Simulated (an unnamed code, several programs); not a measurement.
An 8-atom cell of BaCdAsF (P4/nmm) from a materials database, relaxed with r2SCAN in the unnamed code (plane waves, PAW): space group P4/nmm (No. 129), tetragonal; conventional cell a = 4.425 Å, c = 9.588 Å, 23.46 Å³ an atom. Ba has 4 F at 2.66 Å and 4 As at 3.53 Å; Cd has 4 As at 2.78 Å; As has 4 Cd at 2.78 Å and 4 Ba at 3.53 Å; F has 4 Ba at 2.66 Å. The cell was then scaled with its shape and fractional coordinates held, which makes it stiffer than a relaxed compression. The values are computed, spin-unpolarised, and not measurements.

```csv
V (Å³/atom),E (meV/atom)
22.055,17.54
23.463,0.00
24.166,3.68
24.870,13.99
```

Q: Pass a cubic E = c₀ + c₁u + c₂u² + c₃u³, with u = V − 23.639 Å³, through these points.

A: c₀ = 0.23, c₁ = +2.683, c₂ = 7.639, c₃ = -0.6013 (meV and Å³).

Q: Where is the minimum, and what bulk modulus follows?

A: dE/du = 0 at u = -0.172, so V₀ = 23.47 Å³. B = V₀ d²E/dV² = 23.47 × (2c₂ + 6c₃u) = 23.47 × 15.900 = 373 meV/Å³, and 1 meV/Å³ is 0.16022 GPa: 60 GPa. A third-order Birch-Murnaghan fit to all five points gives 23.46 Å³ and 59 GPa.

Q: Predict the energy and the pressure at the withheld volume, 22.759 Å³.

A: With u = -0.880: E ≈ 4.19 meV and P = −dE/dV ≈ +1.95 GPa. The run gives 4.14 meV and, from its stress, +1.94 GPa.

Timing: 5 of the runs behind this (r2SCAN single point; inputs of 8 atoms) needed 12 to 15 s of wall time each (median 14 s), on 2 threads of Arm Neoverse V2. Launch command: `dft run input.yaml --threads 2 --pin off --max-ram 3686MiB --backend cpu --events-out ev --progress --plain --runs-dir out`. The hosts were shared, so the times are rough. The unnamed code was a development build.
